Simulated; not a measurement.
# YZr: a listed cell, distorted in several ways

A set of self-consistent runs on YZr under random distortions, further strains and shifts, swapped elements, to map its energy surface near the listed cell.

Program: an electronic-structure code. Level of theory: DFT PBEsol, scalar-relativistic, plane waves, PAW. These are calculated values, not measurements.

**1. The structure to begin with**

The structure is hexagonal, space group P-6m2 (No. 187). Conventional cell: a = 3.424 Å, b = 3.424 Å, c = 5.403 Å, α = 90.00°, β = 90.00°, γ = 120.00°. Y (site symmetry -6m2) has 6 Zr at 3.35 Å and 6 Y at 3.42 Å as nearest neighbours. Zr (site symmetry -6m2) has 6 Y at 3.35 Å and 6 Zr at 3.42 Å as nearest neighbours.

Coordinates:

```
CELL_PARAMETERS angstrom
3.42358 0.00000 0.00000
-1.71179 2.96491 0.00000
0.00000 0.00000 5.40259
ATOMIC_POSITIONS crystal
Y 0.66667 0.33333 0.50000
Zr 0.33333 0.66667 0.00000
```

The structure comes from the Materials Project (structure only).

**2. A change within a subgroup**

Against the listed cell: strain xx, yy, zz, yz, xz, xy = +0.1, -0.4, -1.7, +0.0, +0.0, +0.5 %; atoms moved by 0.06 Å root mean square, at most 0.06 Å.

The input, input.yaml:

```yaml
crystal:
  lattice:
    - [3.4277259158, 0.0160908419, 0.0]
    - [-1.6999278801, 2.9443528371, 0.0]
    - [0.0, 0.0, 5.3133902886]
  atoms:
    - { symbol: "Y", position: [0.6869033707, 0.3434516804, 0.5] }
    - { symbol: Zr, position: [0.3130966293, 0.6565483196, 0.0] }
basis:
  ecutwfc: 420
kpoints:
  mp_grid: { grid: [15, 15, 8] }
hamiltonian:
  xc: pbesol
scf:
  occupations: { method: gaussian, width: 0.1 }
output:
  forces: true
  stress: true
  eigenvalues: true
  populations: true
```

Log:

```text
Warning: the atoms were moved onto the symmetric positions of the space group found under crystal.symmetry.tolerance 1.0e-5 (fractional; no operation is sought that the atoms, as they stand in a round, miss by more than twice it, and no atom is moved by as much as it), and the run uses the moved positions. Before a round's move an operation carried an atom to 3.37e-8 Å from where it should land, the largest such distance. Atom 0 (counting from 0) moved farthest, by 1.68e-8 Å; the longest move in fractions of the cell, of whichever atom, is 5.0e-4 of the tolerance, in 1 round. To run the atoms as typed, lower crystal.symmetry.tolerance until the operations that they miss are no longer found, or set crystal.symmetry.detect: false (a key that needs symmetry detection or time reversal refuses this as the deck is read). The positions used, in the order of the run's atom list: position: [0.6869033707, 0.34345168535000004, 0.5]; position: [0.3130966293, 0.6565483146500001, 0.0]; The lattice was moved too: crystal.lattice misses the space group found at crystal.symmetry.tolerance 1.0e-5 in a digit that the deck types, which is why this is a warning: making the lattice exact moves one of its numbers by a whole unit of that number's last typed decimal, or more. The operation that it misses by the most changes a squared length by the fraction 5.04e-6. The run uses the lattice that is a stretch of the typed one, with no rotation, onto the one that keeps every operation to a double's rounding (on a very oblique basis the stretch itself rounds by more); the deck's lattice vector that moved farthest moved by 4.32e-6 Å. To run the lattice as typed, set crystal.symmetry.tolerance under 5.04e-6, the least fraction by which an operation that the lattice misses changes a squared length (the same key also sets how far an atom may lie from its image, so lowering it can lose operations that the atoms keep only within it), or set crystal.symmetry.detect: false, as for the atoms. crystal.lattice made exact, in Å and degrees: [[3.42772218296079, 0.016093020488146932, 0.0], [-1.699924167551177, 2.944354980544217, 0.0], [0.0, 0.0, 5.3133902886]]. Pasted over the deck's crystal.lattice, beside positions in fractional coordinates, it runs the same cell (given as lengths and angles, that cell in the form's own orientation, a rigid turn of the misfit's size from the one run here, for which a checkpoint.post_process_only pass over this run's state can be refused: where this run relaxes nothing, give such a pass this deck's own crystal.lattice, as typed; behind a relaxation, as crystal.lattice, the state's own cell, identity.cell in its checkpoint.json), and a matrix so pasted ends this notice, except on a very skew basis of the lattice, where the rounding of the pasted numbers themselves can read as a misfit: the cell is then moved again, and that move is told again. The lattice as run is in this notice's lattice.as_run_ang field (Run.prep()["deck_notices"] in Python, the deck_notice line of an events file, deck_notices of dft run --dry-run=json, or deck_notices in record.json in the deck's checkpoint.write directory).
Warning: RAYON_NUM_THREADS=1 ignored (pool sized by the plan → 1); use --threads N
Engine: dft, x86_64-unknown-linux-gnu
Pseudopotentials: kind: paw
Pseudopotential: Y, paw, valence charge 11, recommended cutoff 420 eV (normal), Y.paw
Pseudopotential: Zr, paw, valence charge 12, recommended cutoff 420 eV (normal), Zr.paw
Functional definition: PBEsol
  exchange = pbesol_x
  correlation = pbesol_c
Crystal: 2 atoms, lattice volume = 53.770 Å³
Basis set: ecut = 420 eV, 1085 PW (Γ), exchange–correlation on 48×48×72 points (8 copies of the dense FFT grid, shifted against one another)
Bands: 16, of which v1, the nominal top of the filled ones, is band 12 counted from 1 (11 counted from 0)
Symmetry: 4 space group operations
Space group: Amm2 (ITA 38), of the structure as read, at distance tolerance 3.8e-5 Å
k-points: 320 of 1800 (time reversal used)
Non-local potential: Y, projectors of the file, l = 0: 3, l = 1: 2, l = 2: 2, l = 3: 1
Non-local potential: Zr, projectors of the file, l = 0: 3, l = 1: 2, l = 2: 2, l = 3: 2
PAW form: soft (Blöchl's): semilocal exchange-correlation on the pseudo side does not see the compensation charge
PAW frozen core: Y, regenerated for the run's functional, and the local potential with it (the file was generated under x = pbe(κ = 0.804, μ = 0.2195149727645171), c = pbe(β = 0.06672455060314922))
PAW frozen core: Zr, regenerated for the run's functional, and the local potential with it (the file was generated under x = pbe(κ = 0.804, μ = 0.2195149727645171), c = pbe(β = 0.06672455060314922))
PAW one-centre angular grid: Y, 590 points (default); XC on 64 Gauss nodes
PAW one-centre angular grid: Zr, 590 points (default); XC on 64 Gauss nodes
Initial density: superposition of atomic densities (neutral atoms: chi_scale 0, normalization atom), corrected by the library's trained network
Initial wavefunctions: pseudopotential atomic-orbital guess
Functional: x = pbesol(κ = 0.804, μ = 0.12345679012345678), c = pbesol(β = 0.046)
SCF iter   1: F=—  HF=-7923.461511 eV  |F-HF|=—  |Δ(HF+E_count)|=         —  Δρ=3.42e-3  dr2=4.69e-3  ethr=1.77e-3  ⟨swp⟩=4.8  Hψ=21823  notcnv=0
preconditioner: auto → Kerker (q_TF=auto, 2.368 Å⁻¹)  [metal: Δε(μ)=0.000 eV  Ē_g=3.024 eV  σ=0.100 eV  W_gap=0.00  n_scr=10 (ndim 8)  ℏωp=13.4 eV  f_vac=0.000  D(μ)=3.21/eV (n_scr^D=34)]
SCF iter   2: F=—  HF=-7923.460565 eV  |F-HF|=—  |Δ(HF+E_count)|=   9.46e-4  Δρ=1.98e-3  dr2=1.35e-3  ethr=2.04e-5  ⟨swp⟩=2.6  Hψ=10070  notcnv=0
SCF iter   3: F=—  HF=-7923.460446 eV  |F-HF|=—  |Δ(HF+E_count)|=   1.18e-4  Δρ=4.04e-4  dr2=1.57e-4  ethr=5.88e-6  ⟨swp⟩=1.8  Hψ=5884  notcnv=0
SCF iter   4: F=—  HF=-7923.460421 eV  |F-HF|=—  |Δ(HF+E_count)|=   2.51e-5  Δρ=1.32e-4  dr2=7.62e-6  ethr=6.84e-7  ⟨swp⟩=2.0  Hψ=5766  notcnv=0
SCF iter   5: F=—  HF=-7923.460427 eV  |F-HF|=—  |Δ(HF+E_count)|=   6.04e-6  Δρ=2.68e-5  dr2=3.84e-7  ethr=3.31e-8  ⟨swp⟩=2.8  Hψ=8963  notcnv=0
SCF iter   6: F=—  HF=-7923.460427 eV  |F-HF|=—  |Δ(HF+E_count)|=   3.87e-8  Δρ=1.10e-5  dr2=1.01e-7  ethr=4.35e-10  ⟨swp⟩=5.1  Hψ=21384  notcnv=0
SCF iter   7: F=-7923.460427 eV  HF=-7923.460427 eV  |F-HF|=3.01e-10  |Δ(HF+E_count)|=   1.83e-8  Δρ=1.15e-6  dr2=7.88e-10  ethr=4.35e-10  ⟨swp⟩=3.6  Hψ=15571  notcnv=0
SCF 1 converged in 7 iterations: F = -7923.460427 eV  dr2 = 7.88e-10
SCF converged after 7 iterations
Free energy (F): -7923.460427 eV
Harris-Foulkes:  -7923.460427 eV  (|F-HF|=3.01e-10)
Internal energy: -7923.444221 eV  (E = F + TS)
E sigma→0 (E₀):  -7923.452324 eV
Entropy (-TS):   -0.016206 eV (-8.103 meV/atom)
Fermi energy:    11.563114 eV
--- Per-component energies (eV) ---
  E_band       = -217.858955
  E_kinetic    = 637.037245
  E_local      = -1241.514482  (includes V_loc(G=0)·N_el)
  E_nonlocal   = 134.394978
  E_hartree    = 388.167048
  E_xc         = -331.419478
  E_vxc        = -387.521929  (∫ρ·V_xc dr)
  E_paw        = -5673.761237  (= ΣΔE_a)
  E_vpaw       = -136.588720  (= ΣTr[D̂ρ^β])
  E_aug_tail   = 0.000026  (compensation charges beyond the density's cutoff)
  E_ewald      = -1836.662814
  E_core_change = 0.314493  (= ΣΔE_core)
  E_smearing   = -0.016206  (= −TS)
  E_closure    = -0.000000  (closes the sum)
  Σ components = -7923.460427   (vs F -7923.460427, Δ=0.00e0)
--- Forces (eV/Å), atoms counted from 1 ---
  atom   1  Y     -0.10637719    -0.06141690    -0.00000000
  atom   2  Zr     0.10637849     0.06141765    -0.00000000
  max |Σ_I F_I| component: 1.30e-6 eV/Å
--- Stress (GPa, compression-positive) ---
       -2.296195      -0.070053       0.000000
       -0.070053      -2.215305      -0.000000
        0.000000      -0.000000      -1.228678
  P = ⅓ Tr σ = -1.9134 GPa (-19.134 kbar)
--- Band table (eV; the first three rows and the last of 320) ---
  k-point 0: bands = ["-37.1854", "-30.4434", "-15.3256", "-14.9995", "-14.9767", "-10.4915", "-10.1717", "-10.1638", "6.5364", "9.2611", "12.6182", "12.8225", "12.9943", "13.3305", "13.6632", "14.0302"]
  k-point 1: bands = ["-37.1853", "-30.4436", "-15.3212", "-14.9994", "-14.9766", "-10.5009", "-10.1720", "-10.1639", "6.6595", "9.2375", "12.5719", "12.7416", "12.7686", "13.2793", "13.6404", "13.6892"]
  k-point 2: bands = ["-37.1852", "-30.4441", "-15.3105", "-14.9991", "-14.9764", "-10.5236", "-10.1727", "-10.1641", "7.0131", "9.1107", "12.2752", "12.5208", "12.6673", "13.0806", "13.3812", "13.4399"]
  k-point 319: bands = ["-37.1444", "-30.3643", "-15.3910", "-15.2521", "-15.0779", "-10.8267", "-10.4157", "-10.3393", "9.3805", "9.5140", "11.1416", "11.5721", "12.7885", "13.0490", "13.9540", "14.8302"]
--- Löwdin populations: 2 sites ---
  site symbol       q [e]
     0      Y     11.0369
     1     Zr     11.8417
  spilling = 0.005277 (of n_electrons = 23.000000)
```

Run time: 19 s. Hardware: 1 thread, shared host; peak memory 0.63 GiB.

Per atom:

| atom | Löwdin electrons |
| --- | --- |
| Y1 | 11.04 |
| Zr2 | 11.84 |

Sizes of the forces (eV/Å): Y1 0.12, Zr2 0.12.

**3. A random distortion, cell strained**

Against the listed cell: strain xx, yy, zz, yz, xz, xy = +4.5, +4.1, +3.6, -0.1, -0.3, -0.3 %; atoms moved by 0.25 Å root mean square, at most 0.25 Å.

The input, input.yaml:

```yaml
crystal:
  lattice:
    - [3.5763436703, -0.0116059477, -0.0106473443]
    - [-1.7982228807, 3.0934604342, 0.0027738494]
    - [-0.0168020456, -0.0046462248, 5.5944328644]
  atoms:
    - { symbol: "Y", position: [0.7459523151, 0.3705756049, 0.4843241765] }
    - { symbol: Zr, position: [0.2540476849, 0.6294243951, 0.0156758235] }
basis:
  ecutwfc: 420
kpoints:
  mp_grid: { grid: [12, 12, 8] }
hamiltonian:
  xc: pbesol
scf:
  occupations: { method: gaussian, width: 0.1 }
output:
  forces: true
  stress: true
  eigenvalues: true
```

Log:

```text
Warning: RAYON_NUM_THREADS=1 ignored (pool sized by the plan → 1); use --threads N
Engine: dft, x86_64-unknown-linux-gnu
Pseudopotentials: kind: paw
Pseudopotential: Y, paw, valence charge 11, recommended cutoff 420 eV (normal), Y.paw
Pseudopotential: Zr, paw, valence charge 12, recommended cutoff 420 eV (normal), Zr.paw
Functional definition: PBEsol
  exchange = pbesol_x
  correlation = pbesol_c
Crystal: 2 atoms, lattice volume = 61.775 Å³
Basis set: ecut = 420 eV, 1193 PW (Γ), exchange–correlation on 48×48×80 points (8 copies of the dense FFT grid, shifted against one another)
Bands: 16, of which v1, the nominal top of the filled ones, is band 12 counted from 1 (11 counted from 0)
Symmetry: 1 space group operations
Space group: P1 (ITA 1), of the structure as read, at distance tolerance 4.0e-5 Å
k-points: 580 of 1152 (time reversal used)
Non-local potential: Y, projectors of the file, l = 0: 3, l = 1: 2, l = 2: 2, l = 3: 1
Non-local potential: Zr, projectors of the file, l = 0: 3, l = 1: 2, l = 2: 2, l = 3: 2
PAW form: soft (Blöchl's): semilocal exchange-correlation on the pseudo side does not see the compensation charge
PAW frozen core: Y, regenerated for the run's functional, and the local potential with it (the file was generated under x = pbe(κ = 0.804, μ = 0.2195149727645171), c = pbe(β = 0.06672455060314922))
PAW frozen core: Zr, regenerated for the run's functional, and the local potential with it (the file was generated under x = pbe(κ = 0.804, μ = 0.2195149727645171), c = pbe(β = 0.06672455060314922))
PAW one-centre angular grid: Y, 590 points (default); XC on 64 Gauss nodes
PAW one-centre angular grid: Zr, 590 points (default); XC on 64 Gauss nodes
Initial density: superposition of atomic densities (neutral atoms: chi_scale 0, normalization atom), corrected by the library's trained network
Initial wavefunctions: pseudopotential atomic-orbital guess
Functional: x = pbesol(κ = 0.804, μ = 0.12345679012345678), c = pbesol(β = 0.046)
SCF iter   1: F=—  HF=-7923.024259 eV  |F-HF|=—  |Δ(HF+E_count)|=         —  Δρ=3.40e-3  dr2=7.22e-3  ethr=1.77e-3  ⟨swp⟩=4.4  Hψ=39390  notcnv=0
preconditioner: auto → Kerker (q_TF=auto, 2.314 Å⁻¹)  [metal: Δε(μ)=0.003 eV  Ē_g=2.728 eV  σ=0.100 eV  W_gap=0.02  n_scr=12 (ndim 8)  ℏωp=12.5 eV  f_vac=0.000  D(μ)=2.81/eV (n_scr^D=22)]
SCF iter   2: F=—  HF=-7923.023097 eV  |F-HF|=—  |Δ(HF+E_count)|=   1.16e-3  Δρ=2.01e-3  dr2=2.60e-3  ethr=3.14e-5  ⟨swp⟩=2.4  Hψ=17148  notcnv=0
SCF iter   3: F=—  HF=-7923.022802 eV  |F-HF|=—  |Δ(HF+E_count)|=   2.94e-4  Δρ=3.74e-4  dr2=1.54e-4  ethr=1.13e-5  ⟨swp⟩=2.1  Hψ=10330  notcnv=0
SCF iter   4: F=—  HF=-7923.022782 eV  |F-HF|=—  |Δ(HF+E_count)|=   2.04e-5  Δρ=1.46e-4  dr2=1.48e-5  ethr=6.68e-7  ⟨swp⟩=2.0  Hψ=11092  notcnv=0
SCF iter   5: F=—  HF=-7923.022778 eV  |F-HF|=—  |Δ(HF+E_count)|=   3.90e-6  Δρ=3.85e-5  dr2=2.46e-6  ethr=6.45e-8  ⟨swp⟩=2.5  Hψ=14297  notcnv=0
SCF iter   6: F=-7923.022778 eV  HF=-7923.022778 eV  |F-HF|=5.12e-8  |Δ(HF+E_count)|=   3.02e-7  Δρ=1.13e-5  dr2=9.16e-8  ethr=4.35e-10  ⟨swp⟩=3.4  Hψ=35611  notcnv=0
SCF 1 converged in 6 iterations: F = -7923.022778 eV  dr2 = 9.16e-8
SCF converged after 6 iterations
Free energy (F): -7923.022778 eV
Harris-Foulkes:  -7923.022778 eV  (|F-HF|=5.12e-8)
Internal energy: -7923.008586 eV  (E = F + TS)
E sigma→0 (E₀):  -7923.015682 eV
Entropy (-TS):   -0.014192 eV (-7.096 meV/atom)
Fermi energy:    9.720322 eV
--- Per-component energies (eV) ---
  E_band       = -263.815320
  E_kinetic    = 631.630132
  E_local      = -1373.615430  (includes V_loc(G=0)·N_el)
  E_nonlocal   = 134.073834
  E_hartree    = 432.331083
  E_xc         = -329.001319
  E_vxc        = -384.299194  (∫ρ·V_xc dr)
  E_paw        = -5673.517081  (= ΣΔE_a)
  E_vpaw       = -136.261229  (= ΣTr[D̂ρ^β])
  E_aug_tail   = 0.000026  (compensation charges beyond the density's cutoff)
  E_ewald      = -1745.224325
  E_core_change = 0.314493  (= ΣΔE_core)
  E_smearing   = -0.014192  (= −TS)
  E_closure    = -0.000000  (closes the sum)
  Σ components = -7923.022778   (vs F -7923.022778, Δ=0.00e0)
--- Forces (eV/Å), atoms counted from 1 ---
  atom   1  Y     -0.54778954    -0.29765264     0.31176288
  atom   2  Zr     0.54780275     0.29765985    -0.31171267
  max |Σ_I F_I| component: 5.02e-5 eV/Å
--- Stress (GPa, compression-positive) ---
       -8.603264       1.106144      -1.524780
        1.106144      -9.440563      -0.844297
       -1.524779      -0.844296      -6.562804
  P = ⅓ Tr σ = -8.2022 GPa (-82.022 kbar)
--- Band table (eV; the first three rows and the last of 580) ---
  k-point 0: bands = ["-39.3210", "-32.5943", "-17.3880", "-17.1802", "-17.1751", "-12.6238", "-12.3954", "-12.3849", "5.0026", "7.7687", "10.4233", "10.7856", "10.8415", "11.2185", "11.5333", "11.6982"]
  k-point 1: bands = ["-39.3210", "-32.5944", "-17.3857", "-17.1802", "-17.1751", "-12.6286", "-12.3954", "-12.3848", "5.1072", "7.7025", "10.3021", "10.7316", "10.7916", "11.1783", "11.5212", "11.6603"]
  k-point 2: bands = ["-39.3210", "-32.5946", "-17.3802", "-17.1804", "-17.1751", "-12.6404", "-12.3953", "-12.3846", "5.4099", "7.4708", "10.0254", "10.6542", "10.7253", "11.0516", "11.2685", "11.8900"]
  k-point 579: bands = ["-39.2988", "-32.5497", "-17.4249", "-17.3410", "-17.2347", "-12.8335", "-12.5824", "-12.4866", "7.9444", "8.0892", "9.1379", "9.4214", "10.7335", "11.0357", "12.2909", "13.1201"]
```

Run time: 26 s. Hardware: 1 thread of an x86-64 CPU, shared host; peak memory 0.89 GiB.

[end of part 1 of 2]
